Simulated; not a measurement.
# GaO5: what a guessed cell relaxes into

Where does this trial cell of GaO5 go when cell and atoms are let free?

Program: an electronic-structure code. Level of theory: DFT PBE, scalar-relativistic, plane waves, PAW. These are calculated values, not measurements.

1 further run of the same task is left out (it didn't finish).

## 1. The system as given

Symmetry: I4/m, No. 87, tetragonal system. The conventional cell has a = 5.725 Å, b = 5.725 Å, c = 3.833 Å, α = 90.00°, β = 90.00°, γ = 90.00°. Ga (site symmetry 4/m) has 6 O at 1.78 to 1.92 Å in its first shell of neighbours. O (site symmetry m) is surrounded by 1 Ga at 1.78 Å. Around O (site symmetry 4/m) lie 2 Ga at 1.92 Å.

Coordinates:

```cif
data_structure
_symmetry_space_group_name_H-M 'P 1'
_symmetry_Int_Tables_number 1
_cell_length_a 4.4787
_cell_length_b 4.4787
_cell_length_c 4.4787
_cell_angle_alpha 100.550
_cell_angle_beta 100.550
_cell_angle_gamma 129.333
_cell_volume 62.80
loop_
_atom_site_label
_atom_site_type_symbol
_atom_site_fract_x
_atom_site_fract_y
_atom_site_fract_z
_atom_site_occupancy
Ga1 Ga 0.00000 0.00000 0.00000 1
O1 O 0.70561 0.89949 0.60510 1
O2 O 0.50000 0.50000 0.00000 1
O3 O 0.29439 0.10051 0.39490 1
O4 O 0.89949 0.29439 0.19388 1
O5 O 0.10051 0.70561 0.80612 1
```

A structure generator made this guess: species swapped into a database cell of BiF5 (I4/m, No. 87), with Ga on the Bi sites and O on the F sites. Its size is a rough estimate.

## 2. Probe: one point on a coarse mesh

The input, input.yaml:

```yaml
crystal:
  lattice:
    - [-2.86236184, 2.86236184, 1.91636294]
    - [2.86236184, -2.86236184, 1.91636294]
    - [2.86236184, 2.86236184, -1.91636294]
  atoms:
    - { symbol: Ga, position: [0.0, 0.0, 0.0] }
    - { symbol: O, position: [0.70561144, 0.89949277, 0.60510421] }
    - { symbol: O, position: [0.5, 0.5, 0.0] }
    - { symbol: O, position: [0.29438856, 0.10050723, 0.39489579] }
    - { symbol: O, position: [0.89949277, 0.29438856, 0.19388133] }
    - { symbol: O, position: [0.10050723, 0.70561144, 0.80611867] }
basis:
  ecutwfc: 420
kpoints:
  mp_grid: { grid: [6, 6, 6] }
hamiltonian:
  xc: pbe
scf:
  occupations: { method: gaussian, width: 0.1 }
  lower_state_search: "off"
output:
  forces: true
  stress: true
  eigenvalues: true
```

The run is started by

```
$ dft run input.yaml --threads 1 --pin off --max-ram 2560MiB --backend cpu --events-out ev --progress --plain --runs-dir out
```

Standard output, cut to the lines that bear on the results:

```text
Warning: RAYON_NUM_THREADS=1 ignored (pool sized by the plan → 1); use --threads N
[...]
Pseudopotentials: kind: paw
Pseudopotential: Ga, paw, valence charge 13, recommended cutoff 420 eV (normal), Ga.paw
Pseudopotential: O, paw, valence charge 6, recommended cutoff 420 eV (normal), O.paw
Functional definition: PBE
[...]
Crystal: 6 atoms, lattice volume = 62.804 Å³
Basis set: ecut = 420 eV, 1263 PW (Γ), exchange–correlation on 60×60×60 points (8 copies of the dense FFT grid, shifted against one another)
Bands: 28, of which v1, the nominal top of the filled ones, is band 22 counted from 1 (21 counted from 0)
Symmetry: 8 space group operations
Space group: I4/m (ITA 87), of the structure as read, at distance tolerance 4.0e-5 Å
[...]
SCF converged after 8 iterations
Free energy (F): -6600.269330 eV
[...]
E sigma→0 (E₀):  -6600.238404 eV
Entropy (-TS):   -0.061852 eV (-10.309 meV/atom)
Fermi energy:    3.536809 eV
[...]
--- Forces (eV/Å), atoms counted from 1 ---
  atom   1  Ga    -0.00000000     0.00000000     0.00000000
  atom   2  O     -1.15334884    -2.64409378     0.00000000
  atom   3  O     -0.00000000    -0.00000000     0.00000000
  atom   4  O      1.15334884     2.64409378     0.00000000
  atom   5  O      2.64409378    -1.15334884     0.00000000
  atom   6  O     -2.64409378     1.15334884     0.00000000
[...]
--- Stress (GPa, compression-positive) ---
       17.994304      -0.000000       0.000000
        0.000000      17.994304       0.000000
        0.000000       0.000000       8.376848
  P = ⅓ Tr σ = 14.7885 GPa (147.885 kbar)
--- Band table (eV; the first three rows and the last of 36) ---
[... band rows left out ...]
[...]
```

Wall time 6.4 s (1 thread of Intel Xeon at 2.50GHz (Skylake/Cascade Lake), shared host); peak memory 0.37 GiB.

From the probe: pressure 14.8 GPa, largest force 2.88 eV/Å, gap on this mesh none (metal). A guess like this is first relaxed loosely on the coarse mesh.

## 3. Spin check on a coarse mesh

The input, input.yaml:

```yaml
crystal:
  lattice:
    - [-2.86236184, 2.86236184, 1.91636294]
    - [2.86236184, -2.86236184, 1.91636294]
    - [2.86236184, 2.86236184, -1.91636294]
  atoms:
    - { symbol: Ga, position: [0.0, 0.0, 0.0] }
    - { symbol: O, position: [0.70561144, 0.89949277, 0.60510421], spin: 1.0 }
    - { symbol: O, position: [0.5, 0.5, 0.0], spin: 1.0 }
    - { symbol: O, position: [0.29438856, 0.10050723, 0.39489579], spin: 1.0 }
    - { symbol: O, position: [0.89949277, 0.29438856, 0.19388133], spin: 1.0 }
    - { symbol: O, position: [0.10050723, 0.70561144, 0.80611867], spin: 1.0 }
basis:
  ecutwfc: 420
kpoints:
  mp_grid: { grid: [6, 6, 6] }
hamiltonian:
  xc: pbe
scf:
  occupations: { method: gaussian, width: 0.1 }
  lower_state_search: "off"
output:
  forces: true
  stress: true
  eigenvalues: true
  populations: true
magnetization:
  spin_polarized: true
```

The run is started by

```
$ dft run input.yaml --threads 1 --pin off --max-ram 2560MiB --backend cpu --events-out ev --progress --plain --runs-dir out
```

Standard output:

```text
[... 48 lines left out ...]
SCF 1 converged in 18 iterations: F = -6602.172906 eV  dr2 = 5.56e-8
SCF converged after 18 iterations
Magnetization: 7.0000 μB (25.0000 up, 18.0000 down)
Absolute magnetization: 7.1118 μB (∫|ρ↑−ρ↓|, with the PAW one-centre terms)
Spin contamination: 0.0265 ħ² per cell (⟨S²⟩ above its minimum at these occupations)
Per-site moments (μB) at R_I (Å): [(0.06271632074459327, 0.7345825568103719), (1.2247055609442286, 0.734582556810372), (1.0463017569893267, 0.7904997127500001), (1.2247055609442283, 0.734582556810372), (1.2247055609442297, 0.7345825568103719), (1.2247055609442299, 0.7345825568103721)]
Free energy (F): -6602.172906 eV
Harris-Foulkes:  -6602.172906 eV  (|F-HF|=9.45e-8)
Internal energy: -6602.160127 eV  (E = F + TS)
E sigma→0 (E₀):  -6602.166516 eV
Entropy (-TS):   -0.012779 eV (-2.130 meV/atom)
Fermi energy:    4.133773 eV
--- Per-component energies (eV) ---
  E_band       = -182.053692
  E_kinetic    = 969.281115
  E_local      = -3794.788239  (includes V_loc(G=0)·N_el)
  E_nonlocal   = 679.794265
  E_hartree    = 1537.334239
  E_xc         = -428.080093
  E_vxc        = -515.613224  (∫ρ·V_xc dr)
  E_paw        = -2781.679729  (= ΣΔE_a)
  E_vpaw       = -595.412570  (= ΣTr[D̂ρ^β])
  E_aug_tail   = 0.011369  (compensation charges beyond the density's cutoff)
  E_ewald      = -2784.033054
  E_smearing   = -0.012779  (= −TS)
  E_closure    = 0.000000  (closes the sum)
  Σ components = -6602.172906   (vs F -6602.172906, Δ=0.00e0)
--- Forces (eV/Å), atoms counted from 1 ---
  atom   1  Ga    -0.00000000     0.00000000     0.00000000
  atom   2  O     -1.15644271    -2.87491966     0.00000000
  atom   3  O     -0.00000000    -0.00000000    -0.00000000
  atom   4  O      1.15644271     2.87491966     0.00000000
  atom   5  O      2.87491966    -1.15644271     0.00000000
  atom   6  O     -2.87491966     1.15644271     0.00000000
  max |Σ_I F_I| component: 4.44e-16 eV/Å
--- Stress (GPa, compression-positive) ---
       29.954498       0.000016       0.000000
       -0.000016      29.954498      -0.000000
        0.000000       0.000000      13.414638
  P = ⅓ Tr σ = 24.4412 GPa (244.412 kbar)
--- Band table (eV; the first three rows and the last of 72) ---
  k-point 0 ↑: bands = ["-16.1556", "-14.1373", "-13.9152", "-13.6864", "-13.6864", "-8.6379", "-8.5359", "-8.5359", "-8.0866", "-7.8316", "-1.2438", "-1.0319", "-0.7118", "-0.7118", "0.0263", "1.0588", "1.0588", "1.2604", "1.8417", "1.8417", "1.8531", "2.6814", "3.0380", "3.1191", "3.1191", "12.3641", "17.5205", "19.1161", "19.7285", "19.7285"]
  k-point 1 ↑: bands = ["-16.0419", "-14.1946", "-13.9435", "-13.8055", "-13.6600", "-8.6300", "-8.5371", "-8.5308", "-8.0851", "-7.8195", "-1.2019", "-1.1523", "-0.8435", "-0.4145", "0.0954", "0.7742", "1.2244", "1.4385", "1.6060", "1.7303", "2.2871", "2.7079", "2.9307", "2.9743", "3.1311", "12.6294", "17.2318", "19.2099", "19.2961", "19.7640"]
  k-point 2 ↑: bands = ["-15.7390", "-14.4721", "-13.9895", "-13.9300", "-13.6431", "-8.6177", "-8.5395", "-8.5205", "-8.0734", "-7.7931", "-1.3558", "-1.2090", "-0.8996", "0.0106", "0.3364", "0.5294", "1.2671", "1.5192", "1.7692", "1.9246", "2.0399", "2.6103", "2.7815", "2.9543", "3.1972", "13.1227", "16.9292", "18.4370", "19.4714", "19.7124"]
  k-point 35 ↓: bands = ["-13.0170", "-12.3887", "-12.2134", "-12.0059", "-12.0059", "-8.5407", "-8.4592", "-8.4592", "-7.5950", "-7.2833", "-0.7087", "0.5135", "1.7560", "1.7560", "2.6162", "3.3521", "3.7211", "3.7211", "4.6468", "4.7912", "4.7912", "4.8268", "4.8340", "4.8340", "5.4815", "14.3812", "19.0881", "19.3139", "19.3139", "19.9433"]
--- Löwdin populations: 6 sites ---
  site symbol       q [e]    m [muB]
     0     Ga     11.9837    -0.0891
     1      O      6.1510     1.4743
     2      O      6.2553     1.2054
     3      O      6.1510     1.4743
     4      O      6.1510     1.4743
     5      O      6.1510     1.4743
  spilling = 0.003648 (of n_electrons = 43.000000)
```

Wall time 29 s (1 thread of Intel Xeon at 2.50GHz (Skylake/Cascade Lake), shared host); peak memory 0.41 GiB.

Per atom:

```
atom  moment in the atom's sphere (μB)  Löwdin electrons
 Ga1                              0.06             11.98
  O2                              1.22              6.15
  O3                              1.05              6.26
  O4                              1.22              6.15
  O5                              1.22              6.15
  O6                              1.22              6.15
```

The Löwdin counts miss 0.16 of the 43 electrons, which the atomic orbitals do not span, so they are no charges.

The same cell is solved with trial moments on O. The largest site moment that stays is 1.22 μB and the cell's total 7.00 μB. The workflow keeps spin only above 0.25 μB on a site, so spin is kept from here on.

[end of part 1 of 3]
